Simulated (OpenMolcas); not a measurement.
# InNH3Cl (SMILES [NH2][InH][Cl]), step by step, part 3 of 3

OpenMolcas 26.06. Earlier steps stand in the parts before.

**6. An energy scan at MC-PDFT[tPBE](2,2)/ANO-R1 (sfX2C, RICD fitting) (run 5)**

step5.input

```
>>> COPY $CurrDir/step2.RasOrb $Project.RasOrb
>>> ForEach K in (1, 2, 3, 4, 5, 6, 7, 8, 9)
&gateway
coord = $CurrDir/point$K.xyz
basis = ANO-R1
group = NoSym
ricd
&seward
&rasscf
fileorb = $Project.RasOrb
spin = 1
nactel = 2 0 0
inactive = 37
ras2 = 2
orblisting = Nothing
&mcpdft
ksdft = T:PBE
>>> EndDo
```

Launch:

```bash
$ export MOLCAS_MEM=1860
$ pymolcas step5.input > step5.log
```

The program printed:

```text
--- Start Module: gateway ---

                                              &GATEWAY

                       available to each process: 1.9 GB of memory, 1 thread

++    Symmetry information:
      ---------------------

                    Character Table for C1

                             E
                    a        1  x, y, xy, Rz, z, xz, Ry, yz, Rx, I
--

++    Basis set information:
      ----------------------

      Basis set label: N.ANO-R...3S2P1D.

      Electronic valence basis set:
      ------------------
      Associated Effective Charge   7.000000 au
      Associated Actual Charge      7.000000 au
      Nuclear Model: Finite nucleus - Gaussian distribution
        Gaussian exponent, Xi/bohr**(-2):  6.28656E+08

      Shell  nPrim  nBasis  Cartesian Spherical Contaminant
         s      13       3        X
         p       8       2        X
         d       4       1                 X

      Basis set label: IN.ANO-R...6S5P3D1F.

      Electronic valence basis set:
      ------------------
      Associated Effective Charge  49.000000 au
      Associated Actual Charge     49.000000 au
      Nuclear Model: Finite nucleus - Gaussian distribution
        Gaussian exponent, Xi/bohr**(-2):  1.95486E+08

      Shell  nPrim  nBasis  Cartesian Spherical Contaminant
         s      23       6        X
         p      18       5        X
         d      12       3                 X
         f       6       1                 X

      Basis set label: CL.ANO-R...4S3P1D.

      Electronic valence basis set:
      ------------------
      Associated Effective Charge  17.000000 au
      Associated Actual Charge     17.000000 au
      Nuclear Model: Finite nucleus - Gaussian distribution
        Gaussian exponent, Xi/bohr**(-2):  3.84638E+08

      Shell  nPrim  nBasis  Cartesian Spherical Contaminant
         s      17       4        X
         p      11       3        X
         d       7       1                 X

      Basis set label: H.ANO-R...2S1P.

      Electronic valence basis set:
      ------------------
      Associated Effective Charge   1.000000 au
      Associated Actual Charge      1.000000 au
      Nuclear Model: Finite nucleus - Gaussian distribution
        Gaussian exponent, Xi/bohr**(-2):  2.12482E+09

      Shell  nPrim  nBasis  Cartesian Spherical Contaminant
         s       7       2        X
         p       4       1        X
--

++    Molecular structure info:
      -------------------------

                    ************************************************
                    **** Cartesian Coordinates / bohr, angstrom ****
                    ************************************************

     Center  Label                x              y              z                     x              y              z
        1      N1              -1.891491      -0.007228      -0.702967             -1.000934      -0.003825      -0.371994
        2      IN2              1.534393      -0.081872       0.869285              0.811966      -0.043325       0.460006
        3      CL3              1.872341      -3.346705       3.116536              0.990800      -1.771000       1.649200
        4      H4              -2.266791       1.076152      -2.222496             -1.199534       0.569475      -1.176094
        5      H5              -2.907030      -1.618409      -0.745864             -1.538334      -0.856425      -0.394694
        6      H6               3.925653       2.043692       0.846420              2.077366       1.081475       0.447906

                    ***************************************
                    *    InterNuclear Distances / bohr    *
                    ***************************************

               1 N1            2 IN2           3 CL3           4 H4            5 H5            6 H6
    1 N1       0.000000
    2 IN2      3.770177        0.000000
    3 CL3      6.317210        3.977873        0.000000
    4 H4       1.903557        5.034792        8.074610        0.000000
    5 H5       1.905010        4.969496        6.383379        3.138631        0.000000
    6 H6       6.359720        3.199479        6.198862        6.978591        7.914032        0.000000

                    *******************************************
                    *    InterNuclear Distances / angstrom    *
                    *******************************************

               1 N1            2 IN2           3 CL3           4 H4            5 H5            6 H6
    1 N1       0.000000
    2 IN2      1.995092        0.000000
    3 CL3      3.342923        2.105000        0.000000
    4 H4       1.007319        2.664297        4.272900        0.000000
    5 H5       1.008088        2.629744        3.377939        1.660892        0.000000
    6 H6       3.365419        1.693091        3.280297        3.692911        4.187925        0.000000

                    **************************************
                    *    Valence Bond Angles / degree    *
                    **************************************
                          Atom centers                 Phi
                      4 H4       1 N1       5 H5       110.99
--

            Nuclear Potential Energy            370.68215378 au

--- Stop Module: gateway /rc=_RC_ALL_IS_WELL_ ---
--- Module gateway spent 10 seconds ---

--- Start Module: seward ---

                                              &SEWARD

                       available to each process: 1.9 GB of memory, 1 thread

[... 128 lines left out ...]
      Convergence after 17 iterations
[... 12 lines left out ...]
      conf/sym  11     Coeff  Weight
[... 14 lines left out ...]
      RASSCF energy for state  1                  -6395.51213179
[... 42 lines left out ...]
      Dipole Moment (debye):
[... 129 lines left out ...]
      Wave function energy weight                0.00
[... 253 lines left out ...]
      Nuclear repulsion energy =  348.31450814
[... 90 lines left out ...]
      printout of CI-coefficients larger than  0.05 for root  1
[... 9 lines left out ...]
      *                                                    Final results                                                     *
[... 19 lines left out ...]
::    RASSCF root number  1 Total energy:  -6395.53529125
[... 103 lines left out ...]
      Spin density orbitals for root   1 are written to the SPDORB.1 file
[... 117 lines left out ...]
      Total MCPDFT energy for state   1                                 -6398.57480506
[... 271 lines left out ...]
      Convergence after 14 iterations
[... 12 lines left out ...]
      conf/sym  11     Coeff  Weight
[... 14 lines left out ...]
      RASSCF energy for state  1                  -6395.52751669
[... 42 lines left out ...]
      Dipole Moment (debye):
[... 129 lines left out ...]
      Wave function energy weight                0.00
[... 253 lines left out ...]
      Nuclear repulsion energy =  307.55751949
[... 90 lines left out ...]
      printout of CI-coefficients larger than  0.05 for root  1
[... 9 lines left out ...]
      *                                                    Final results                                                     *
[... 19 lines left out ...]
::    RASSCF root number  1 Total energy:  -6395.49864943
[... 104 lines left out ...]
      Spin density orbitals for root   1 are written to the SPDORB.1 file
[... 117 lines left out ...]
      Total MCPDFT energy for state   1                                 -6398.53809282
[... 271 lines left out ...]
      Convergence after 15 iterations
[... 12 lines left out ...]
      conf/sym  11     Coeff  Weight
[... 14 lines left out ...]
      RASSCF energy for state  1                  -6395.45915924
[... 42 lines left out ...]
      Dipole Moment (debye):
[... 129 lines left out ...]
      Wave function energy weight                0.00
[... 253 lines left out ...]
      Nuclear repulsion energy =  263.56489111
[... 90 lines left out ...]
      printout of CI-coefficients larger than  0.05 for root  1
[... 9 lines left out ...]
      *                                                    Final results                                                     *
[... 19 lines left out ...]
::    RASSCF root number  1 Total energy:  -6395.42465501
[... 104 lines left out ...]
      Spin density orbitals for root   1 are written to the SPDORB.1 file
[... 117 lines left out ...]
      Total MCPDFT energy for state   1                                 -6398.46457797
[... 271 lines left out ...]
      Convergence after 23 iterations
[... 12 lines left out ...]
      conf/sym  11     Coeff  Weight
[... 14 lines left out ...]
      RASSCF energy for state  1                  -6395.40862933
[... 42 lines left out ...]
      Dipole Moment (debye):
[... 131 lines left out ...]
      Wave function energy weight                0.00
[... 253 lines left out ...]
      Nuclear repulsion energy =  227.08426140
[... 90 lines left out ...]
      printout of CI-coefficients larger than  0.05 for root  1
[... 9 lines left out ...]
      *                                                    Final results                                                     *
[... 19 lines left out ...]
::    RASSCF root number  1 Total energy:  -6395.40478766
[... 105 lines left out ...]
      Spin density orbitals for root   1 are written to the SPDORB.1 file
[... 117 lines left out ...]
      Total MCPDFT energy for state   1                                 -6398.42009768
[... 271 lines left out ...]
      Convergence after 10 iterations
[... 12 lines left out ...]
      conf/sym  11     Coeff  Weight
[... 14 lines left out ...]
      RASSCF energy for state  1                  -6395.40413405
[... 42 lines left out ...]
      Dipole Moment (debye):
[... 48 lines left out ...]
      NBO located      1.000 non-bonded electrons on atom IN2
      NBO located      1.000 non-bonded electrons on atom IN2
      NBO located      1.000 non-bonded electrons on atom IN2
      NBO located      1.000 non-bonded electrons on atom IN2
      NBO located      1.000 non-bonded electrons on atom IN2
      NBO located      1.000 non-bonded electrons on atom IN2
      NBO located      1.000 non-bonded electrons on atom IN2
      NBO located      1.000 non-bonded electrons on atom IN2
      NBO located      1.000 non-bonded electrons on atom IN2
      NBO located      1.000 non-bonded electrons on atom IN2
      NBO located      1.000 non-bonded electrons on atom IN2
      NBO located      1.000 non-bonded electrons on atom IN2
      NBO located      1.000 non-bonded electrons on atom IN2
      NBO located      1.009 non-bonded electrons on atom CL3
      NBO located      1.001 non-bonded electrons on atom CL3
      NBO located      1.000 non-bonded electrons on atom CL3
      NBO located      1.000 non-bonded electrons on atom CL3
      NBO located      1.000 non-bonded electrons on atom CL3
      NBO located      1.000 non-bonded electrons on atom CL3
      NBO located      1.000 non-bonded electrons on atom CL3
      The remaining    8.235 electrons are to be considered as diffuse
--

--

      Average orbitals are written to the RASORB file
      Natural orbitals for root   1 are written to the RASORB.1 file
      Spin density orbitals for root   1 are written to the SPDORB.1 file

--- Stop Module: rasscf /rc=_RC_ALL_IS_WELL_ ---
--- Module rasscf spent 5 seconds ---

--- Start Module: mcpdft ---

                                              &MCPDFT

                       available to each process: 1.9 GB of memory, 1 thread

 ###############################################################################
 ###    WARNING: Deprecation warning: KSDF should be replaced                ###
 ###    with FUNC keyword                                                    ###
 ###############################################################################

++    Wave function specifications:
      -----------------------------

      Number of closed shell electrons          74
      Number of electrons in active shells       2
      Max number of holes in RAS1 space          0
      Max nr of electrons in RAS3 space          0
      Number of inactive orbitals               37
      Number of active orbitals                  2
      Number of secondary orbitals              51
      Spin quantum number                      0.0
      State symmetry                             1
      Number of CSFs                             3
      Number of RASSCF root(s) available         1
--

++    Orbital specifications:
      -----------------------

      Symmetry species                           1
                                                 a
      Frozen orbitals                            0
      Inactive orbitals                         37
      Active orbitals                            2
      RAS1 orbitals                              0
      RAS2 orbitals                              2
      RAS3 orbitals                              0
      Secondary orbitals                        51
      Deleted orbitals                           0
      Number of basis functions                 90
--

++    MCPDFT specifications:
      ----------------------

      Cholesky decomposition                     On
      Type of calculation                        MC-PDFT
      On-Top Functional                          T:PBE
      Exchange scaling factor                    1.00
      Correlation scaling factor                 1.00
      Wave function energy weight                0.00
--

      Numerical integration parameters
      --------------------------------
      Radial quadrature type:                         MHL
      Size of radial grid:                            75
      Lebedev angular grid:                           29
      Angular grid pruned with the crowding factor:  3.00E+00
                                 and fading factor:  6.00E+00
      Screening threshold for integral computation:   1.00E-11
      Radial quadrature accuracy:                     1.00E-25
      Maximum batch size:                             128
      AO values are stored on disk

++    DFT functional specifications:
      ------------------------------
      Using Libxc version: 6.2.2
      Please cite the following reference:
      S. Lehtola, C. Steigemann, M. J.T. Oliveira, and M. A.L. Marques.,  SoftwareX 7, 1–5 (2018) doi:10.1016/j.softx.2017.11.002

      * Perdew, Burke & Ernzerhof
        - J. P. Perdew, K. Burke, and M. Ernzerhof.,  Phys. Rev. Lett. 77, 3865 (1996) doi:10.1103/PhysRevLett.77.3865
        - J. P. Perdew, K. Burke, and M. Ernzerhof.,  Phys. Rev. Lett. 78, 1396 (1997) doi:10.1103/PhysRevLett.78.1396
      * Perdew, Burke & Ernzerhof
        - J. P. Perdew, K. Burke, and M. Ernzerhof.,  Phys. Rev. Lett. 77, 3865 (1996) doi:10.1103/PhysRevLett.77.3865
        - J. P. Perdew, K. Burke, and M. Ernzerhof.,  Phys. Rev. Lett. 78, 1396 (1997) doi:10.1103/PhysRevLett.78.1396
--
   File JOBOLD not found -- use JOBIPH.
      The MO-coefficients are taken from the file:
      JOBIPH
 Reference MC-SCF energies taken from JOBIPH

++    MC-PDFT RESULTS, STATE 0001
      ---------------------------

      MCSCF reference energy                                            -6395.40413405

      Integrated total density:                                                 76.000
      Integrated alpha density before functional transformation:                38.000
      Integrated  beta density before functional transformation:                38.000
      Integrated alpha density  after functional transformation:                38.998
      Integrated  beta density  after functional transformation:                37.002
      Integrated alpha tau     before functional transformation:                 0.000
      Integrated  beta tau     before functional transformation:                 0.000
      Integrated alpha tau      after functional transformation:                 0.000
      Integrated  beta tau      after functional transformation:                 0.000
      NOTE:
      Densities after transformation are intermediate quantities
      and should not be interpreted as real spin densities

      Exchange energy scaling factor                                          1.000000
      Correlation energy scaling factor                                       1.000000

      Integrated alpha exchange energy                                      -97.217137
      Integrated beta  exchange energy                                      -96.338122
      Integrated  correlation   energy                                       -3.565796

      Nuclear Repulsion energy                                            209.05415600
      CASSCF contribution energy                                        -6201.29771406
      On-top energy                                                      -197.12105516

      Total MCPDFT energy for state   1                                 -6398.41876923
--

::    MCPDFT root number  1 Total energy:  -6398.41876923

--- Stop Module: mcpdft /rc=_RC_ALL_IS_WELL_ ---
--- Module mcpdft spent 1 second ---

>>> END FOREACH

.##################.
.# Happy landing! #.
.##################.

    Timing: Wall=244.01 User=225.13 System=14.60
```

It took 4.1 min on 1 thread of Intel Xeon Platinum 8259CL at 2.50GHz (Skylake/Cascade Lake), shared host; peak memory 0.28 GiB.

The scan, from its lowest point:

```csv
Cl3–In2 (Å),energy (kJ/mol)
2.105,52.1
2.339,0.0
2.573,22.5
2.924,96.4
3.391,193.2
3.976,289.4
4.678,378.2
5.613,406.2
7.017,409.7
```

**7. Results**

The summary covers parts 1 to 3.

```
                                                   quantity           value
                             run 1, HF/ANO-R0: total energy  -6395.12332 Eh
                            run 1, HF/ANO-R0: dipole moment          3.06 D
                              run 1, HF/ANO-R0: HOMO energy       -10.91 eV
                              run 1, HF/ANO-R0: LUMO energy         0.92 eV
                            run 1, HF/ANO-R0: HOMO–LUMO gap        11.84 eV
                    run 2, CASSCF(2,2)/ANO-R1: total energy  -6395.53529 Eh
  run 2, CASSCF(2,2)/ANO-R1: dipole moment (CASSCF density)          3.21 D
       run 3, CASPT2(2,2)/ANO-R1: lowest energy of the scan  -6396.24930 Eh
    run 4, SC-NEVPT2(2,2)/ANO-R1: lowest energy of the scan  -6396.24368 Eh
run 5, MC-PDFT[tPBE](2,2)/ANO-R1: lowest energy of the scan  -6398.57481 Eh
```

In words: Mulliken charges (run 1, HF/ANO-R0) run from -0.74 on N1 to +0.95 on In2. Mulliken charges (run 2, CASSCF(2,2)/ANO-R1) run from -0.75 on N1 to +1.11 on In2; they depend strongly on the basis.
